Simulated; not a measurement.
Molecular dynamics of ThB4Mo

Input file:

```yaml
accuracy: low
crystal:
  lattice:
    - [3.7405, -4.829, 0.0]
    - [3.7405, 4.829, 0.0]
    - [0.0, 0.0, 7.542]
  atoms:
    - { symbol: Th, position: [0.69862828, 0.30145874, -0.01274242] }
    - { symbol: Th, position: [0.28155203, 0.68179185, -0.02017119] }
    - { symbol: B, position: [0.40079594, 0.40416905, 0.25939652] }
    - { symbol: B, position: [0.60988497, 0.58064717, 0.23841407] }
    - { symbol: B, position: [0.8475226, 0.07137409, 0.22321932] }
    - { symbol: B, position: [0.04393303, 0.89083218, 0.26034925] }
    - { symbol: B, position: [0.04545755, 0.39666802, 0.23479109] }
    - { symbol: B, position: [0.90061845, 0.61238397, 0.24160559] }
    - { symbol: B, position: [0.35343417, 0.04203201, 0.23333013] }
    - { symbol: B, position: [0.59285506, 0.97742715, 0.27233411] }
    - { symbol: Mo, position: [0.16047949, 0.16677358, 0.0133031] }
    - { symbol: Mo, position: [0.76447104, 0.83020173, -0.00917552] }
    - { symbol: Th, position: [0.70752653, 0.31171341, 0.48428091] }
    - { symbol: Th, position: [0.2522288, 0.68146934, 0.49329662] }
    - { symbol: B, position: [0.36509605, 0.3944457, 0.75750212] }
    - { symbol: B, position: [0.65155477, 0.63380091, 0.73812443] }
    - { symbol: B, position: [0.90311607, 0.06002707, 0.74498122] }
    - { symbol: B, position: [0.04372856, 0.85252077, 0.78758468] }
    - { symbol: B, position: [0.063498, 0.33012218, 0.72294411] }
    - { symbol: B, position: [0.92474952, 0.58251844, 0.71919384] }
    - { symbol: B, position: [0.37103991, 0.07223399, 0.74109637] }
    - { symbol: B, position: [0.5916255, 0.91146552, 0.75160431] }
    - { symbol: Mo, position: [0.20712762, 0.15997596, 0.47954349] }
    - { symbol: Mo, position: [0.78704343, 0.82276083, 0.47017782] }
basis:
  ecutwfc: 420.0
kpoints:
  mp_grid: { grid: [3, 3, 2] }
hamiltonian:
  xc: pbe
scf:
  occupations: { method: fermi_dirac, width: 0.3 }
  lower_state_search: "off"
md:
  timestep: 0.75
  n_steps: 140
  ensemble: nvt_langevin
  temperature: 2800.0
  initial_velocities: maxwell_boltzmann
  seed: 392332
  friction: 0.02
  temperature_schedule:
    - { n_steps: 105, end_temperature: 300.0 }
    - { n_steps: 35, end_temperature: 300.0 }
```

Launched with:

```bash
$ dft run input.yaml --threads 2 --pin off --max-ram 5120MiB --backend cpu --events-out ev --progress --plain --runs-dir out
```

It goes on from the last frame of an earlier run, with new velocities.

Output, in part (step lines):

```
md step     0: t =     0.00 fs  T =  2683.3 K (target 2800.0 K)  F+E_penalty+E_count = -75260.48276565 eV  E_kin = 8.324344 eV  (7 SCF iters)
md step     1: t =     0.75 fs  T =  2709.6 K (target 2788.1 K)  F+E_penalty+E_count = -75260.24577645 eV  E_kin = 8.405688 eV  (6 SCF iters)
md step     2: t =     1.50 fs  T =  2516.4 K (target 2764.3 K)  F+E_penalty+E_count = -75260.01265335 eV  E_kin = 7.806595 eV  (6 SCF iters)
md step     3: t =     2.25 fs  T =  2512.3 K (target 2740.5 K)  F+E_penalty+E_count = -75259.82323629 eV  E_kin = 7.793609 eV  (6 SCF iters)
md step     4: t =     3.00 fs  T =  2497.4 K (target 2716.7 K)  F+E_penalty+E_count = -75259.69367595 eV  E_kin = 7.747576 eV  (6 SCF iters)
md step     5: t =     3.75 fs  T =  2610.2 K (target 2692.9 K)  F+E_penalty+E_count = -75259.58243710 eV  E_kin = 8.097426 eV  (5 SCF iters)
md step     6: t =     4.50 fs  T =  2585.2 K (target 2669.0 K)  F+E_penalty+E_count = -75259.47163866 eV  E_kin = 8.019910 eV  (5 SCF iters)
md step     7: t =     5.25 fs  T =  2464.9 K (target 2645.2 K)  F+E_penalty+E_count = -75259.39430225 eV  E_kin = 7.646583 eV  (5 SCF iters)
[... lines left out ...]
md step   140: t =   105.00 fs  T =  1125.9 K (target 300.0 K)  F+E_penalty+E_count = -75264.47325144 eV  E_kin = 3.492874 eV  (6 SCF iters)
```

The steps, from the saved trajectory:

| time (fs) | T (K) | potential energy less start (eV) |
| --- | --- | --- |
| 0 | 2683 | 0.000 |
| 3 | 2497 | 0.789 |
| 6 | 2329 | 1.150 |
| 9 | 2006 | 1.158 |
| 12 | 2265 | 0.667 |
| 15 | 2566 | 0.137 |
| 18 | 2528 | -0.031 |
| 21 | 2805 | -0.198 |
| 24 | 2530 | -0.642 |
| 27 | 2751 | -1.269 |
| 30 | 3247 | -1.545 |
| 33 | 2922 | -1.175 |
| 36 | 2482 | -0.583 |
| 39 | 2290 | -0.407 |
| 42 | 2132 | -0.463 |
| 45 | 2193 | -0.582 |
| 48 | 2527 | -0.810 |
| 51 | 2641 | -0.958 |
| 54 | 2486 | -0.942 |
| 57 | 2388 | -1.039 |
| 60 | 2217 | -0.860 |
| 63 | 1940 | -0.619 |
| 66 | 1863 | -0.996 |
| 69 | 1776 | -1.508 |
| 72 | 1669 | -1.601 |
| 75 | 1417 | -1.137 |
| 78 | 1229 | -0.854 |
| 81 | 1230 | -1.188 |
| 84 | 1377 | -1.763 |
| 87 | 1441 | -2.273 |
| 90 | 1390 | -2.602 |
| 93 | 1403 | -2.873 |
| 96 | 1416 | -3.329 |
| 99 | 1435 | -3.820 |
| 102 | 1335 | -4.017 |
| 105 | 1126 | -3.990 |

All steps were run. The schedule's set-point averaged 511 K over the second half and the system 1635 K, so it lags behind the ramp. A run of 0.1 ps of so small a system gives no equilibrium averages. Limits of this set-up: coarse k mesh, low accuracy level.

Mean squared displacements from the first frame to the last, about the centre of mass: Th 0.06 Å², B 0.11 Å², Mo 0.12 Å².

Last frame:

```xyz
24
Lattice="3.7405 -4.8290 0.0000 3.7405 4.8290 0.0000 0.0000 0.0000 7.5420" Properties=species:S:1:pos:R:3
Th 3.479 -1.690 0.007
Th 3.503 2.091 -0.073
B 2.674 0.273 1.808
B 4.577 0.102 1.837
B 3.746 -3.864 1.889
B 3.851 4.053 1.892
B 1.606 1.632 1.813
B 5.750 -1.501 1.844
B 1.492 -1.526 1.840
B 5.737 1.526 1.859
Mo 1.276 0.160 -0.205
Mo 6.143 -0.018 0.038
Th 3.803 -1.774 3.682
Th 3.690 1.927 3.599
B 2.799 -0.270 5.591
B 4.442 -0.049 5.498
B 3.513 -4.015 5.596
B 3.564 4.042 5.432
B 1.634 1.550 5.615
B 5.711 -1.397 5.631
B 1.505 -1.501 5.580
B 5.748 1.471 5.580
Mo 1.161 0.006 3.766
Mo 6.117 0.029 3.780
```

The run took 25 min on 2 threads of Arm Neoverse V2, on a shared host, peak memory 0.9 GiB.
